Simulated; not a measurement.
# Rb: single points about a listed cell, part 2 of 2

Aim: see how energy, forces, stress and gap of Rb answer to random distortions, further strains and shifts, swapped elements, other functionals. Nothing is relaxed unless a step says so.

DFT PBEsol, scalar-relativistic, plane waves, PAW. The steps go on from the part before.

## 7. A distortion that keeps the symmetry

Against the listed cell: strain xx, yy, zz, yz, xz, xy = +5.2, +5.2, -3.8, +0.0, +0.0, +0.0 %.

input.yaml reads:

```yaml
crystal:
  lattice:
    - [-3.1069942187, 3.1069942187, 2.6260080484]
    - [3.1069942187, -3.1069942187, 2.6260080484]
    - [3.1069942187, 3.1069942187, -2.6260080484]
  atoms:
    - { symbol: Rb, position: [0.0, 0.0, 0.0] }
basis:
  ecutwfc: 420
kpoints:
  mp_grid: { grid: [10, 10, 10] }
hamiltonian:
  xc: pbesol
scf:
  occupations: { method: gaussian, width: 0.1 }
output:
  forces: true
  stress: true
  eigenvalues: true
```

Started as:

```console
> dft run input.yaml --threads 1 --pin off --max-ram 1331MiB --backend cpu --events-out ev --progress --plain --runs-dir out
```

What it wrote, shortened:

```text
Warning: RAYON_NUM_THREADS=1 ignored (pool sized by the plan → 1); use --threads N
[...]
Pseudopotentials: kind: paw
Pseudopotential: Rb, paw, valence charge 9, recommended cutoff 420 eV (normal), Rb.paw
Functional definition: PBEsol
[...]
Crystal: 1 atoms, lattice volume = 101.400 Å³
Basis set: ecut = 420 eV, 1977 PW (Γ), exchange–correlation on 72×72×72 points (8 copies of the dense FFT grid, shifted against one another)
Bands: 9, of which v1, the nominal top of the filled ones, is band 5 counted from 1 (4 counted from 0)
Symmetry: 16 space group operations
Space group: I4/mmm (ITA 139), of the structure as read, at distance tolerance 4.7e-5 Å
k-points: 102 of 1000
[...]
SCF iter   1: F=—  HF=-3216.970312 eV  |F-HF|=—  |Δ(HF+E_count)|=         —  Δρ=6.23e-4  dr2=2.24e-4  ethr=1.77e-3  ⟨swp⟩=7.9  Hψ=7719  notcnv=0
[...]
SCF iter   6: F=-3216.971181 eV  HF=-3216.971181 eV  |F-HF|=8.29e-9  |Δ(HF+E_count)|=   9.50e-8  Δρ=2.45e-6  dr2=1.03e-8  ethr=1.11e-9  ⟨swp⟩=6.9  Hψ=5009  notcnv=0
[...]
SCF converged after 6 iterations
Free energy (F): -3216.971181 eV
[...]
E sigma→0 (E₀):  -3216.968461 eV
Entropy (-TS):   -0.005440 eV (-5.440 meV/atom)
Fermi energy:    1.432066 eV
[...]
--- Forces (eV/Å), atoms counted from 1 ---
  atom   1  Rb     0.00000000     0.00000000     0.00000000
[...]
--- Stress (GPa, compression-positive) ---
       -0.383329      -0.000000      -0.000000
       -0.000000      -0.383329      -0.000000
       -0.000000       0.000000      -0.236402
  P = ⅓ Tr σ = -0.3344 GPa (-3.344 kbar)
--- Band table (eV; the first three rows and the last of 102) ---
  k-point 0: bands = ["-27.4694", "-11.5225", "-11.5225", "-11.5196", "-0.3754", "4.5376", "5.3333", "5.4095", "5.4095"]
[...]
```

Run time: 6 s. Hardware: 1 thread of an Arm CPU, shared host; peak memory 0.38 GiB.

## 8. Random moves and strain, cell strained

What differs from the listed cell: strain xx, yy, zz, yz, xz, xy = +1.2, +2.1, +2.0, -0.3, +2.0, -0.4 %.

input.yaml reads:

```yaml
crystal:
  lattice:
    - [-2.9484080424, 3.0199053959, 2.7170186483]
    - [3.0576418502, -3.0389120785, 2.8557625253]
    - [2.9227037892, 3.0132078253, -2.7375820508]
  atoms:
    - { symbol: Rb, position: [0.0, 0.0, 0.0] }
basis:
  ecutwfc: 420
kpoints:
  mp_grid: { grid: [10, 10, 10] }
hamiltonian:
  xc: pbesol
scf:
  occupations: { method: gaussian, width: 0.1 }
output:
  forces: true
  stress: true
  eigenvalues: true
```

Started as:

```console
> dft run input.yaml --threads 1 --pin off --max-ram 1331MiB --backend cpu --events-out ev --progress --plain --runs-dir out
```

What it wrote, shortened:

```text
Warning: RAYON_NUM_THREADS=1 ignored (pool sized by the plan → 1); use --threads N
[...]
[... 3 set-up lines as earlier in the session ...]
[...]
Crystal: 1 atoms, lattice volume = 100.491 Å³
Basis set: ecut = 420 eV, 1977 PW (Γ), exchange–correlation on 72×72×72 points (8 copies of the dense FFT grid, shifted against one another)
Bands: 9, of which v1, the nominal top of the filled ones, is band 5 counted from 1 (4 counted from 0)
[... 1 set-up line as earlier in the session ...]
Space group: P-1 (ITA 2), of the structure as read, at distance tolerance 4.6e-5 Å
k-points: 504 of 1000
[...]
SCF iter   1: F=—  HF=-3216.974452 eV  |F-HF|=—  |Δ(HF+E_count)|=         —  Δρ=6.34e-4  dr2=2.16e-4  ethr=1.77e-3  ⟨swp⟩=8.0  Hψ=38793  notcnv=0
[...]
SCF iter   6: F=-3216.975319 eV  HF=-3216.975319 eV  |F-HF|=5.89e-9  |Δ(HF+E_count)|=   5.85e-8  Δρ=2.44e-6  dr2=1.15e-8  ethr=1.11e-9  ⟨swp⟩=6.6  Hψ=23997  notcnv=0
[...]
SCF converged after 6 iterations
Free energy (F): -3216.975319 eV
[...]
E sigma→0 (E₀):  -3216.972584 eV
Entropy (-TS):   -0.005470 eV (-5.470 meV/atom)
Fermi energy:    1.483172 eV
[...]
--- Forces (eV/Å), atoms counted from 1 ---
  atom   1  Rb     0.00000000     0.00000000     0.00000000
[...]
--- Stress (GPa, compression-positive) ---
       -0.337930       0.011195      -0.051413
        0.011195      -0.326631       0.009330
       -0.051413       0.009330      -0.327935
  P = ⅓ Tr σ = -0.3308 GPa (-3.308 kbar)
--- Band table (eV; the first three rows and the last of 504) ---
  k-point 0: bands = ["-27.4297", "-11.4824", "-11.4812", "-11.4802", "-0.3537", "4.8295", "5.1880", "5.2344", "5.7199"]
[...]
```

Wall time 26 s (1 thread of an Arm CPU, shared host); peak memory 0.69 GiB.

## 9. Substitution of an element, cell strained: Rb → K, first probe

Against the listed cell: K takes all sites of Rb, and lengths are scaled by 0.954 as a first guess of the size; strain xx, yy, zz, yz, xz, xy = +4.9, +4.9, +4.9, +0.0, +0.0, +0.0 %.

input.yaml reads:

```yaml
crystal:
  lattice:
    - [-2.9547436564, 2.9547436564, 2.7310594427]
    - [2.9547436564, -2.9547436564, 2.7310594427]
    - [2.9547436564, 2.9547436564, -2.7310594427]
  atoms:
    - { symbol: K, position: [0.0, 0.0, 0.0] }
basis:
  ecutwfc: 420
kpoints:
  mp_grid: { grid: [4, 4, 4] }
hamiltonian:
  xc: pbesol
scf:
  occupations: { method: gaussian, width: 0.1 }
output:
  forces: true
  stress: true
  eigenvalues: true
```

Started as:

```console
> dft run input.yaml --threads 1 --pin off --max-ram 1331MiB --backend cpu --events-out ev --progress --plain --runs-dir out
```

What it wrote, shortened:

```text
Warning: RAYON_NUM_THREADS=1 ignored (pool sized by the plan → 1); use --threads N
[...]
[... 1 set-up line as earlier in the session ...]
Pseudopotential: K, paw, valence charge 9, recommended cutoff 420 eV (normal), K.paw
[... 1 set-up line as earlier in the session ...]
[...]
Crystal: 1 atoms, lattice volume = 95.374 Å³
Basis set: ecut = 420 eV, 1857 PW (Γ), exchange–correlation on 72×72×72 points (8 copies of the dense FFT grid, shifted against one another)
Bands: 9, of which v1, the nominal top of the filled ones, is band 5 counted from 1 (4 counted from 0)
[... 1 set-up line as earlier in the session ...]
Space group: I4/mmm (ITA 139), of the structure as read, at distance tolerance 4.6e-5 Å
k-points: 13 of 64
[...]
SCF iter   1: F=—  HF=-1515.924031 eV  |F-HF|=—  |Δ(HF+E_count)|=         —  Δρ=9.47e-4  dr2=4.03e-4  ethr=1.77e-3  ⟨swp⟩=5.3  Hψ=856  notcnv=0
[...]
SCF iter   6: F=-1515.923850 eV  HF=-1515.923850 eV  |F-HF|=1.31e-10  |Δ(HF+E_count)|=  3.68e-10  Δρ=4.53e-7  dr2=1.60e-10  ethr=1.86e-12  ⟨swp⟩=2.2  Hψ=454  notcnv=0
[...]
SCF converged after 6 iterations
Free energy (F): -1515.923850 eV
[...]
E sigma→0 (E₀):  -1515.916608 eV
Entropy (-TS):   -0.014484 eV (-14.484 meV/atom)
Fermi energy:    0.786983 eV
[...]
--- Forces (eV/Å), atoms counted from 1 ---
  atom   1  K      0.00000000    -0.00000000    -0.00000000
[...]
--- Stress (GPa, compression-positive) ---
       -0.497509      -0.000000      -0.000000
       -0.000000      -0.497509      -0.000000
       -0.000000      -0.000000      -0.735778
  P = ⅓ Tr σ = -0.5769 GPa (-5.769 kbar)
--- Band table (eV; the first three rows and the last of 13) ---
  k-point 0: bands = ["-31.3910", "-14.9133", "-14.9128", "-14.9128", "-1.0047", "4.5974", "4.9485", "4.9485", "5.3509"]
[...]
```

Wall time 1.1 s (1 thread of an Arm CPU, shared host); peak memory 0.28 GiB.

## 10. Substitution of an element, cell strained: Rb → K

Changes to input.yaml since step 9:

```diff
@@ -10,3 +10,3 @@
 kpoints:
-  mp_grid: { grid: [4, 4, 4] }
+  mp_grid: { grid: [10, 10, 10] }
 hamiltonian:
@@ -19 +19,2 @@
   eigenvalues: true
+  populations: true
```

Started as:

```console
> dft run input.yaml --threads 1 --pin off --max-ram 1331MiB --backend cpu --events-out ev --progress --plain --runs-dir out
```

What it wrote, shortened:

```text
Warning: RAYON_NUM_THREADS=1 ignored (pool sized by the plan → 1); use --threads N
[...]
[... 3 set-up lines as earlier in the session ...]
[...]
Crystal: 1 atoms, lattice volume = 95.374 Å³
Basis set: ecut = 420 eV, 1857 PW (Γ), exchange–correlation on 72×72×72 points (8 copies of the dense FFT grid, shifted against one another)
Bands: 9, of which v1, the nominal top of the filled ones, is band 5 counted from 1 (4 counted from 0)
[... 2 set-up lines as earlier in the session ...]
k-points: 102 of 1000
[...]
SCF iter   1: F=—  HF=-1515.967666 eV  |F-HF|=—  |Δ(HF+E_count)|=         —  Δρ=9.52e-4  dr2=4.15e-4  ethr=1.77e-3  ⟨swp⟩=5.5  Hψ=6906  notcnv=0
[...]
SCF iter   6: F=-1515.967444 eV  HF=-1515.967444 eV  |F-HF|=2.96e-10  |Δ(HF+E_count)|=   1.74e-8  Δρ=8.78e-7  dr2=7.32e-10  ethr=1.39e-10  ⟨swp⟩=2.3  Hψ=3441  notcnv=0
[...]
SCF converged after 6 iterations
Free energy (F): -1515.967444 eV
[...]
E sigma→0 (E₀):  -1515.964981 eV
Entropy (-TS):   -0.004926 eV (-4.926 meV/atom)
Fermi energy:    0.800914 eV
[...]
--- Forces (eV/Å), atoms counted from 1 ---
  atom   1  K      0.00000000     0.00000000     0.00000000
[...]
--- Stress (GPa, compression-positive) ---
       -0.630689      -0.000000      -0.000000
       -0.000000      -0.630689      -0.000000
       -0.000000       0.000000      -0.625277
  P = ⅓ Tr σ = -0.6289 GPa (-6.289 kbar)
--- Band table (eV; the first three rows and the last of 102) ---
  k-point 0: bands = ["-31.3915", "-14.9134", "-14.9134", "-14.9134", "-1.0047", "4.5969", "4.9484", "4.9484", "5.3510"]
[...]
--- Löwdin populations: 1 site ---
  site symbol       q [e]
     0      K      8.9596
  spilling = 0.004491 (of n_electrons = 9.000000)
```

It took 6.2 s on 1 thread of an Arm CPU, shared host; peak memory 0.37 GiB.

Site by site:

```tsv
atom	Löwdin electrons
K1	8.96
```

## 11. Results

The summary covers parts 1 to 2.

```
step                                               case  energy (meV/atom)  pressure (GPa)  largest force (eV/Å)  gap on the mesh (eV)
   2       another functional, on a distorted cell: LDA                n/a            -0.6                  0.00                  0.00
   3                   functional and cell changed: LDA                n/a            -0.4                  0.00                  0.00
   4    another functional, on a distorted cell: r2SCAN                n/a            -0.3                  0.00                  0.00
   5             random moves and strain, cell strained               +0.0            -0.4                  0.00                  0.00
   6                     a distortion of lower symmetry             -28.2*             0.0                  0.00                  0.00
   7               a distortion that keeps the symmetry              -7.6*            -0.3                  0.00                  0.00
   8             random moves and strain, cell strained             -11.7*            -0.3                  0.00                  0.00
  10  substitution of an element, cell strained: Rb → K                n/a            -0.6                  0.00                  0.00
```

Energies are counted from step 5, with the smearing taken to zero; a star marks another k mesh, which can shift energies by itself, so starred rows don't rank against the others. Other atoms or functionals have another zero of energy (n/a). A gap of 0.00 means none on the mesh at this level.

What this shows: With one atom in the cell, moving it shifts the whole crystal, so no force arises from that. The distorted cells of the listed formula and level show no gap on the mesh.
